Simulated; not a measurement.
# KHgF3: a jump into a vacancy on the K sites, part 3 of 4

This session takes KHgF3 and sets out to find the energy that an atom of K needs to jump into a neighbouring vacancy.

DFT PBEsol, scalar-relativistic, plane waves, PAW.

**10. Half-way on the straight line, unrelaxed**

Input file input.yaml:

```yaml
crystal:
  lattice:
    - [6.3841102877, 0.0, -4.5152842899]
    - [-6.3841102877, 0.0, -4.5152842899]
    - [0.0, 6.3877180498, 4.5152842899]
  atoms:
    - { symbol: K, position: [0.25, 0.25, 0.0] }
    - { symbol: K, position: [0.75, 0.75, 0.0] }
    - { symbol: K, position: [0.0, 0.5, 0.5] }
    - { symbol: Hg, position: [0.25, 0.25, 0.5] }
    - { symbol: Hg, position: [0.75, 0.25, 0.0] }
    - { symbol: Hg, position: [0.25, 0.75, 0.0] }
    - { symbol: Hg, position: [0.75, 0.75, 0.5] }
    - { symbol: F, position: [0.2662881982, 0.4999959311, 0.7662834608] }
    - { symbol: F, position: [0.7337124702, 0.5000047373, 0.2337165392] }
    - { symbol: F, position: [0.2337118018, 4.0689e-06, 0.2337165392] }
    - { symbol: F, position: [0.7662875298, -4.7373e-06, 0.7662834608] }
    - { symbol: F, position: [4.7373e-06, 0.2337124702, 0.2337165392] }
    - { symbol: F, position: [0.4999952627, 0.2662875298, 0.7662834608] }
    - { symbol: F, position: [-4.0689e-06, 0.7662881982, 0.7662834608] }
    - { symbol: F, position: [0.5000040689, 0.7337118018, 0.2337165392] }
    - { symbol: F, position: [3.164e-07, -3.164e-07, 0.5] }
    - { symbol: F, position: [0.4999996658, -3.342e-07, -6.683e-07] }
    - { symbol: F, position: [3.342e-07, 0.5000003342, 6.683e-07] }
    - { symbol: F, position: [0.4999996836, 0.5000003164, 0.5] }
basis:
  ecutwfc: 420
kpoints:
  mp_grid: { grid: [4, 4, 4] }
hamiltonian:
  xc: pbesol
scf:
  occupations: { method: gaussian, width: 0.05 }
output:
  forces: true
  stress: true
  eigenvalues: true
  write_density: true
  write_potential: true
  elf: true
  volumetric_format: npy
```

Started as:

```sh
$ dft run input.yaml --threads 4 --pin off --max-ram 9216MiB --backend cpu --events-out ev --progress --plain --runs-dir out
```

Output:

```text
Warning: the atoms were moved onto the symmetric positions of the space group found under crystal.symmetry.tolerance 1.0e-5 (fractional; no operation is sought that the atoms, as they stand in a round, miss by more than twice it, and no atom is moved by as much as it), and the run uses the moved positions. Before a round's move an operation carried an atom to 8.54e-6 Å from where it should land, the largest such distance. Atom 16 (counting from 0) moved farthest, by 4.27e-6 Å; the longest move in fractions of the cell, of whichever atom, is 0.08 of the tolerance, in 1 round. To run the atoms as typed, lower crystal.symmetry.tolerance until the operations that they miss are no longer found, or set crystal.symmetry.detect: false (a key that needs symmetry detection or time reversal refuses this as the deck is read). The positions used, in the order of the run's atom list: position: [0.25, 0.25, 0.0]; position: [0.75, 0.75, 0.0]; position: [0.0, 0.5, 0.5]; position: [0.25, 0.25, 0.5]; position: [0.75, 0.25, 0.0]; position: [0.25, 0.75, 0.0]; position: [0.75, 0.75, 0.5]; position: [0.26628786395, 0.49999559685, 0.7662834608]; position: [0.73371213605, 0.50000440315, 0.2337165392]; position: [0.23371213605, 4.403150000010158e-6, 0.2337165392]; position: [0.76628786395, -4.403150000080827e-6, 0.7662834608]; position: [4.403149999997158e-6, 0.23371213605, 0.2337165392]; position: [0.49999559685, 0.26628786395, 0.7662834608]; position: [-4.403149999971247e-6, 0.76628786395, 0.7662834608]; position: [0.50000440315, 0.73371213605, 0.2337165392]; position: [1.2503847427808778e-17, -2.291107655292635e-17, 0.5]; position: [0.5, 6.577581412344066e-18, 3.2789704179398034e-18]; position: [7.951204154994524e-18, 0.5, -7.716787786841896e-18]; position: [0.5, 0.5, 0.5];
Warning: RAYON_NUM_THREADS=4 ignored (pool sized by the plan → 4); use --threads N
Engine: dft, aarch64-unknown-linux-gnu
Pseudopotentials: kind: paw
Pseudopotential: K, paw, valence charge 9, recommended cutoff 420 eV (normal), K.paw
Pseudopotential: Hg, paw, valence charge 20, recommended cutoff 420 eV (normal), Hg.paw
Pseudopotential: F, paw, valence charge 7, recommended cutoff 420 eV (normal), F.paw
Functional definition: PBEsol
  exchange = pbesol_x
  correlation = pbesol_c
Crystal: 19 atoms, lattice volume = 368.266 Å³
Basis set: ecut = 420 eV, 7107 PW (Γ), exchange–correlation on 108×108×108 points (8 copies of the dense FFT grid, shifted against one another)
Bands: 115, of which v1, the nominal top of the filled ones, is band 96 counted from 1 (95 counted from 0)
Symmetry: 8 space group operations
Space group: Fmmm (ITA 69), of the structure as read, at distance tolerance 7.2e-5 Å
k-points: 18 of 64
Non-local potential: K, projectors of the file, l = 0: 3, l = 1: 2, l = 2: 2
Non-local potential: Hg, projectors of the file, l = 0: 3, l = 1: 2, l = 2: 2, l = 3: 1
Non-local potential: F, projectors of the file, l = 0: 2, l = 1: 2, l = 2: 1
PAW form: soft (Blöchl's): semilocal exchange-correlation on the pseudo side does not see the compensation charge
PAW frozen core: K, regenerated for the run's functional, and the local potential with it (the file was generated under x = pbe(κ = 0.804, μ = 0.2195149727645171), c = pbe(β = 0.06672455060314922))
PAW frozen core: Hg, regenerated for the run's functional, and the local potential with it (the file was generated under x = pbe(κ = 0.804, μ = 0.2195149727645171), c = pbe(β = 0.06672455060314922))
PAW frozen core: F, regenerated for the run's functional, and the local potential with it (the file was generated under x = pbe(κ = 0.804, μ = 0.2195149727645171), c = pbe(β = 0.06672455060314922))
PAW one-centre angular grid: K, 110 points (default); XC on 64 Gauss nodes
PAW one-centre angular grid: Hg, 590 points (default); XC on 64 Gauss nodes
PAW one-centre angular grid: F, 110 points (default); XC on 64 Gauss nodes
Initial density: superposition of atomic densities (neutral atoms: chi_scale 0, normalization atom), corrected by the library's trained network
Initial wavefunctions: pseudopotential atomic-orbital guess
Functional: x = pbesol(κ = 0.804, μ = 0.12345679012345678), c = pbesol(β = 0.046)
SCF iter   1: F=—  HF=-68825.129185 eV  |F-HF|=—  |Δ(HF+E_count)|=         —  Δρ=1.31e-2  dr2=4.15e-1  ethr=1.77e-3  ⟨swp⟩=6.2  Hψ=7902  notcnv=0  defer=66
preconditioner: auto → LDOS  [metal: Δε(μ)=0.028 eV  Ē_g=15.016 eV  σ=0.050 eV  W_gap=0.30  n_scr=86 (ndim 8)  ℏωp=24.4 eV  f_vac=0.268  D(μ)=7.20/eV (n_scr^D=42)  β→1.0]
SCF iter   2: F=—  HF=-68825.185008 eV  |F-HF|=—  |Δ(HF+E_count)|=   5.58e-2  Δρ=1.64e-2  dr2=5.81e-1  ethr=2.17e-4  ⟨swp⟩=3.0  Hψ=4176  notcnv=0  defer=267
SCF iter   3: F=—  HF=-68825.007432 eV  |F-HF|=—  |Δ(HF+E_count)|=   1.78e-1  Δρ=2.67e-3  dr2=1.41e-2  ethr=2.17e-4  ⟨swp⟩=2.0  Hψ=3264  notcnv=0  defer=267
SCF iter   4: F=—  HF=-68825.004397 eV  |F-HF|=—  |Δ(HF+E_count)|=   3.03e-3  Δρ=5.34e-4  dr2=9.17e-4  ethr=7.37e-6  ⟨swp⟩=2.0  Hψ=3186  notcnv=0  defer=267
SCF iter   5: F=—  HF=-68825.004490 eV  |F-HF|=—  |Δ(HF+E_count)|=   9.26e-5  Δρ=2.58e-4  dr2=2.44e-4  ethr=4.80e-7  ⟨swp⟩=2.0  Hψ=2963  notcnv=0  defer=267
SCF iter   6: F=—  HF=-68825.004535 eV  |F-HF|=—  |Δ(HF+E_count)|=   4.52e-5  Δρ=1.25e-4  dr2=4.73e-5  ethr=1.28e-7  ⟨swp⟩=2.0  Hψ=3195  notcnv=0  defer=267
SCF iter   7: F=—  HF=-68825.004356 eV  |F-HF|=—  |Δ(HF+E_count)|=   1.80e-4  Δρ=5.74e-5  dr2=1.06e-5  ethr=2.47e-8  ⟨swp⟩=2.0  Hψ=2930  notcnv=0  defer=267
SCF iter   8: F=—  HF=-68825.004354 eV  |F-HF|=—  |Δ(HF+E_count)|=   1.05e-6  Δρ=3.15e-5  dr2=3.73e-6  ethr=5.57e-9  ⟨swp⟩=2.7  Hψ=3115  notcnv=0  defer=267
SCF iter   9: F=—  HF=-68825.004354 eV  |F-HF|=—  |Δ(HF+E_count)|=   2.54e-7  Δρ=1.19e-5  dr2=4.76e-7  ethr=1.95e-9  ⟨swp⟩=2.0  Hψ=3193  notcnv=0  defer=267
SCF iter  10: F=-68825.004354 eV  HF=-68825.004354 eV  |F-HF|=6.20e-9  |Δ(HF+E_count)|=  3.06e-10  Δρ=1.76e-6  dr2=9.51e-9  ethr=5.24e-11  ⟨swp⟩=15.4  Hψ=15534  notcnv=0
SCF 1 converged in 10 iterations: F = -68825.004354 eV  dr2 = 9.51e-9
WARN: The input density's exchange-correlation potential varies sharply where the density is thin. Do not read a vacuum level from v_tot or v_xc, or from such a field of the output density. On a cell that repeats whose density bears no net charge and no dipole along the vacuum's axis use v_es (v_loc + v_h of the components); under efield.dipole_correction with no amplitude use v_es + v_field, which holds any external_charges[].barrier, or the levels of the report's work_function block, which leave it out; under a non-zero efield.amplitude the vacuum is tilted and has no level; on a cell that repeats and bears such a dipole with no correction it is tilted too, and efield.dipole_correction with no amplitude gives each side of its ramp a level where efield: is served; in a cell that repeats whose density bears a net charge (total_charge, or a fill off its count) it is curved and has none; of a slab under crystal.periodic whose density bears no net charge use v_es, which has a level on each side, short of where the two are joined; of another it falls or rises all the way out and has none; of a slab beside external_charges read slab_vacuum_level instead, which it has where they leave it neutral. The grid or the basis barely resolves most such structure, and the values can differ between equally converged runs; as a rule a tighter scf.convergence.dr2_threshold does not remove it. Where the density itself ripples (under the LDA too) a higher basis.ecutwfc lessens it. The files hold the spikes' plane waves up to the density's cutoff. Files: v_tot and the like, and their columns of v_z.tsv (output.write_potential); v_xc and the like, and their columns of v_comp_z.tsv (output.write_potential_components); where files of the output density stand in their place, no point of their own thin density is over the threshold below, and this is of outcome.potential() and, of a run that writes arrays (npy), the arrays of these names. Measured: with its Gaussian average of σ = 0.25 Å subtracted twice, the exchange-correlation potential is over 0.1 eV at 336 of the grid points where the equally averaged density (valence and model cores) is under 1e-3 e/Å³, and 1.53 eV at the most among them, at an averaged density of 6.2e-4 e/Å³. See output.write_potential in the manual, Limitations
SCF converged after 10 iterations
Free energy (F): -68825.004354 eV
Harris-Foulkes:  -68825.004354 eV  (|F-HF|=6.20e-9)
Internal energy: -68824.994452 eV  (E = F + TS)
E sigma→0 (E₀):  -68824.999403 eV
Entropy (-TS):   -0.009902 eV (-0.521 meV/atom)
Fermi energy:    2.943520 eV
--- Per-component energies (eV) ---
  E_band       = -3031.923195
  E_kinetic    = 5624.001251
  E_local      = -25593.189674  (includes V_loc(G=0)·N_el)
  E_nonlocal   = 1247.539396
  E_hartree    = 10532.455807
  E_xc         = -2205.774244
  E_vxc        = -2735.926092  (∫ρ·V_xc dr)
  E_paw        = -43807.239810  (= ΣΔE_a)
  E_vpaw       = -2639.284145  (= ΣTr[D̂ρ^β])
  E_aug_tail   = 0.027942  (compensation charges beyond the density's cutoff)
  E_ewald      = -14624.962692
  E_core_change = 2.147572  (= ΣΔE_core)
  E_smearing   = -0.009902  (= −TS)
  E_closure    = -0.000000  (closes the sum)
  Σ components = -68825.004354   (vs F -68825.004354, Δ=0.00e0)
--- Forces (eV/Å), atoms counted from 1 ---
  atom   1  K      0.00000000     0.00000000     0.00000000
  atom   2  K      0.00000000    -0.00000000    -0.00000000
  atom   3  K     -0.00000000     0.00000000     0.00000000
  atom   4  Hg     1.11369141    -0.00000000    -0.00000000
  atom   5  Hg     0.00000000    -1.11161472     0.00000000
  atom   6  Hg    -0.00000000     1.11161472     0.00000000
  atom   7  Hg    -1.11369141     0.00000000     0.00000000
  atom   8  F      0.27953304     0.27980992    -0.00000000
  atom   9  F     -0.27953304    -0.27980992     0.00000000
  atom  10  F     -0.16694743    -0.16711363     0.00000000
  atom  11  F      0.16694743     0.16711363    -0.00000000
  atom  12  F      0.27953304    -0.27980992    -0.00000000
  atom  13  F     -0.16694743     0.16711363     0.00000000
  atom  14  F     -0.27953304     0.27980992     0.00000000
  atom  15  F      0.16694743    -0.16711363    -0.00000000
  atom  16  F      0.00000000     0.00000000     0.00000000
  atom  17  F      0.00000000     0.00000000     0.00000000
  atom  18  F      0.00000000     0.00000000     0.00000000
  atom  19  F      0.00000000     0.00000000     0.00000000
  max |Σ_I F_I| component: 1.39e-16 eV/Å
--- Stress (GPa, compression-positive) ---
        0.233536      -0.000000       0.000000
       -0.000000       0.218662      -0.000000
        0.000000      -0.000000      -3.397521
  P = ⅓ Tr σ = -0.9818 GPa (-9.818 kbar)
--- Band table (eV; the first three rows and the last of 18) ---
  k-point 0: bands = ["-109.6252", "-109.6252", "-109.6248", "-109.6248", "-58.0868", "-58.0866", "-58.0865", "-58.0863", "-58.0836", "-58.0836", "-58.0831", "-58.0830", "-58.0754", "-58.0754", "-58.0751", "-58.0751", "-24.5241", "-24.5201", "-24.4087", "-18.4641", "-18.4640", "-18.4421", "-18.4119", "-17.9361", "-17.9346", "-17.8402", "-17.8396", "-17.6885", "-17.6884", "-17.6749", "-17.6680", "-8.1091", "-8.1084", "-8.0749", "-8.0653", "-8.0652", "-8.0436", "-8.0430", "-8.0425", "-8.0088", "-3.4930", "-3.4928", "-3.4661", "-3.4091", "-3.2834", "-3.2834", "-2.2685", "-2.2609", "-2.1445", "-1.8742", "-1.8740", "-1.8624", "-1.8225", "-1.7617", "-1.7612", "-1.5765", "-1.5265", "-1.5263", "-1.1051", "-1.0351", "-0.8473", "-0.8232", "-0.8219", "-0.7757", "-0.5410", "-0.5032", "-0.1416", "-0.1409", "-0.0171", "0.0352", "0.4382", "0.4384", "0.4742", "0.6262", "0.6485", "0.7121", "0.7125", "0.7767", "0.7768", "0.9706", "0.9707", "1.2032", "1.2062", "1.2695", "1.2724", "1.3105", "1.3106", "1.3452", "1.3505", "1.3813", "1.3977", "1.3982", "1.4015", "3.0991", "3.1594", "3.1596", "3.8061", "7.6112", "7.7551", "7.7554", "10.0969", "10.5505", "10.5516", "10.8452", "10.9569", "10.9573", "11.1414", "11.4113", "11.5246", "11.7800", "12.1139", "12.2267", "12.3689", "13.0977", "13.2131"]
  k-point 1: bands = ["-109.6252", "-109.6252", "-109.6248", "-109.6248", "-58.0868", "-58.0866", "-58.0865", "-58.0863", "-58.0836", "-58.0836", "-58.0831", "-58.0830", "-58.0754", "-58.0754", "-58.0751", "-58.0751", "-24.5239", "-24.5201", "-24.4088", "-18.4722", "-18.4677", "-18.4258", "-18.4098", "-17.9399", "-17.9368", "-17.8402", "-17.8390", "-17.6955", "-17.6874", "-17.6726", "-17.6670", "-8.1273", "-8.0973", "-8.0726", "-8.0720", "-8.0669", "-8.0490", "-8.0409", "-8.0289", "-8.0088", "-3.4184", "-3.4141", "-3.3041", "-3.1921", "-3.1818", "-3.1621", "-2.2103", "-2.1714", "-2.1063", "-1.9868", "-1.9265", "-1.8910", "-1.8442", "-1.8239", "-1.8197", "-1.8160", "-1.6907", "-1.6674", "-1.6265", "-1.5858", "-1.5810", "-1.4204", "-0.7276", "-0.5659", "-0.4359", "-0.0978", "0.1056", "0.1173", "0.4771", "0.5010", "0.5093", "0.6511", "0.6580", "0.6613", "0.7158", "0.7370", "0.7724", "0.7869", "0.8549", "0.9297", "1.0329", "1.2150", "1.2300", "1.2342", "1.2762", "1.2833", "1.2932", "1.3196", "1.3371", "1.3751", "1.3858", "1.3949", "1.4586", "2.7209", "2.9297", "2.9723", "4.3890", "6.9986", "7.5224", "7.5228", "10.0961", "10.2855", "10.4383", "10.7031", "11.1479", "11.1530", "11.3907", "11.6893", "11.7411", "12.0546", "12.2412", "12.3804", "12.6691", "12.8935", "12.9211"]
  k-point 2: bands = ["-109.6252", "-109.6252", "-109.6248", "-109.6248", "-58.0868", "-58.0866", "-58.0865", "-58.0863", "-58.0836", "-58.0836", "-58.0831", "-58.0831", "-58.0754", "-58.0754", "-58.0751", "-58.0751", "-24.5237", "-24.5202", "-24.4088", "-18.4759", "-18.4712", "-18.4140", "-18.4079", "-17.9446", "-17.9383", "-17.8402", "-17.8384", "-17.7007", "-17.6865", "-17.6720", "-17.6660", "-8.1403", "-8.0812", "-8.0800", "-8.0711", "-8.0684", "-8.0600", "-8.0395", "-8.0175", "-8.0087", "-3.3849", "-3.3844", "-2.9752", "-2.8271", "-2.8016", "-2.6986", "-2.6586", "-2.4831", "-2.3243", "-2.2724", "-2.0942", "-2.0416", "-2.0105", "-1.9992", "-1.8763", "-1.8254", "-1.8085", "-1.7678", "-1.7383", "-1.7349", "-1.6877", "-1.6809", "-0.6400", "-0.6319", "-0.2437", "-0.1507", "0.1787", "0.5198", "0.5387", "0.5835", "0.6080", "0.6169", "0.6539", "0.6735", "0.6765", "0.7521", "0.7829", "0.8639", "1.1299", "1.1878", "1.2086", "1.2433", "1.2547", "1.2668", "1.2750", "1.2778", "1.2820", "1.3218", "1.3765", "1.3833", "1.4955", "1.8010", "1.9219", "1.9385", "2.4991", "2.5936", "5.6051", "5.7396", "7.3120", "7.3136", "10.0704", "10.0762", "10.3579", "10.7734", "11.2007", "11.3529", "11.6397", "11.9816", "12.0690", "12.2905", "12.5083", "12.5756", "12.6314", "12.7914", "12.8152"]
  k-point 17: bands = ["-109.6252", "-109.6252", "-109.6248", "-109.6248", "-58.0868", "-58.0866", "-58.0865", "-58.0863", "-58.0836", "-58.0836", "-58.0831", "-58.0830", "-58.0754", "-58.0754", "-58.0751", "-58.0751", "-24.5236", "-24.5203", "-24.4088", "-18.4721", "-18.4720", "-18.4285", "-18.4089", "-17.9412", "-17.9406", "-17.8403", "-17.8371", "-17.6973", "-17.6747", "-17.6746", "-17.6649", "-8.1018", "-8.1011", "-8.0806", "-8.0804", "-8.0776", "-8.0400", "-8.0393", "-8.0390", "-8.0110", "-3.5089", "-3.4639", "-3.4394", "-3.4390", "-3.3709", "-3.1605", "-2.2184", "-2.1806", "-2.1803", "-1.8966", "-1.8383", "-1.8381", "-1.8123", "-1.7707", "-1.7704", "-1.5554", "-1.5284", "-1.5167", "-1.1033", "-1.0398", "-1.0398", "-0.9604", "-0.7364", "-0.7350", "-0.6769", "-0.6764", "-0.5314", "-0.0709", "0.2441", "0.3680", "0.5888", "0.6039", "0.6041", "0.6573", "0.7292", "0.7300", "0.8179", "0.8793", "0.9161", "0.9167", "0.9706", "1.0185", "1.2744", "1.2749", "1.2906", "1.3289", "1.3292", "1.3343", "1.3432", "1.3696", "1.3919", "1.3921", "1.4478", "1.4483", "3.0997", "3.1791", "6.3524", "6.3530", "6.4048", "8.7768", "9.4173", "9.6101", "9.8337", "10.6568", "10.8485", "10.8509", "11.9588", "12.1328", "12.1331", "12.3350", "12.4839", "12.6974", "12.7815", "12.8654", "12.9589"]
```

Wall time 22 s (4 threads of Arm Neoverse V1, shared host); peak memory 1.4 GiB.

Axes a, b and c in the maps are those of this run's conventional cell (a, b, c = 9.031, 9.031, 9.031 Å).

Density in a lattice plane of the grid's cell (edges 9.03 and 9.03 Å, at 0.000 of the third edge), which holds K and Hg and F.

Ten even steps from ' ' (0.00 e/Å³) to '@' (16.15 e/Å³):
```
          ::::        ..::..        ::::        
                                                
                                                
++::    ..--++--..      ..      ..--++--..    ::
##--    ..**@@**..    --##--    ..**@@**..    --
..      ..--++--..    ::++::    ..--++--..      
                                                
                                                
            ::::                  ::::          
          ::##**..              ..**##::        
            ::::                  ::::          
                                                
                                                
..      ..--++--..    ::++::    ..--++--..      
##--    ..**@@**..    --##--    ..**@@**..    --
++::    ..--++--..      ..      ..--++--..    ::
                                                
                                                
          ::::        ..::..        ::::        
        ..**##::      ::::::      ::##**..      
```
Columns run along the first of these edges and rows up along the second, over one cell in 24 and 20 even steps from the bottom left corner. Atoms in the plane (fractional): K at (0.50, 1.00), Hg at (0.75, 0.25), Hg at (0.75, 0.75), Hg at (0.25, 0.25), Hg at (0.25, 0.75), F at (0.50, 0.27), F at (0.50, 0.73), F at (1.00, 0.23), F at (0.00, 0.77), F at (0.77, 1.00), F at (0.73, 0.50), F at (0.23, 1.00), F at (0.27, 0.50).

ELF in the same plane.

Values, 12 rows by 12 columns:
```
0.16 0.02 0.36 0.53 0.13 0.45 0.85 0.45 0.13 0.53 0.36 0.02
0.82 0.37 0.26 0.45 0.31 0.13 0.45 0.13 0.31 0.45 0.26 0.37
0.54 0.54 0.45 0.72 0.45 0.53 0.53 0.53 0.45 0.72 0.45 0.54
0.68 0.16 0.29 0.45 0.26 0.36 0.82 0.36 0.26 0.45 0.29 0.17
0.04 0.01 0.16 0.54 0.37 0.02 0.13 0.02 0.37 0.54 0.17 0.01
0.00 0.04 0.68 0.54 0.82 0.16 0.00 0.16 0.82 0.54 0.68 0.04
0.04 0.01 0.17 0.54 0.37 0.02 0.13 0.02 0.37 0.54 0.16 0.01
0.68 0.17 0.29 0.45 0.26 0.36 0.82 0.36 0.26 0.45 0.29 0.16
0.54 0.54 0.45 0.72 0.45 0.53 0.53 0.53 0.45 0.72 0.45 0.54
0.82 0.37 0.26 0.45 0.31 0.13 0.45 0.13 0.31 0.45 0.26 0.37
0.16 0.02 0.36 0.53 0.13 0.45 0.85 0.45 0.13 0.53 0.36 0.02
0.00 0.13 0.82 0.53 0.45 0.85 0.50 0.85 0.45 0.53 0.82 0.13
```
Columns run along the first of these edges and rows up along the second, over one cell in 12 and 12 even steps from the bottom left corner. Atoms in the plane (fractional): K at (0.50, 1.00), Hg at (0.75, 0.25), Hg at (0.75, 0.75), Hg at (0.25, 0.25), Hg at (0.25, 0.75), F at (0.50, 0.27), F at (0.50, 0.73), F at (1.00, 0.23), F at (0.00, 0.77), F at (0.77, 1.00), F at (0.73, 0.50), F at (0.23, 1.00), F at (0.27, 0.50).

Both are smooth fields of the valence electrons: close to the nuclei they are not physical.

The highest ELF values outside the cores: 0.84 in the shell around F, 0.6 Å from F; 0.84 beside F, off the lines to its neighbours, 0.6 Å from F.

[end of part 3 of 4]
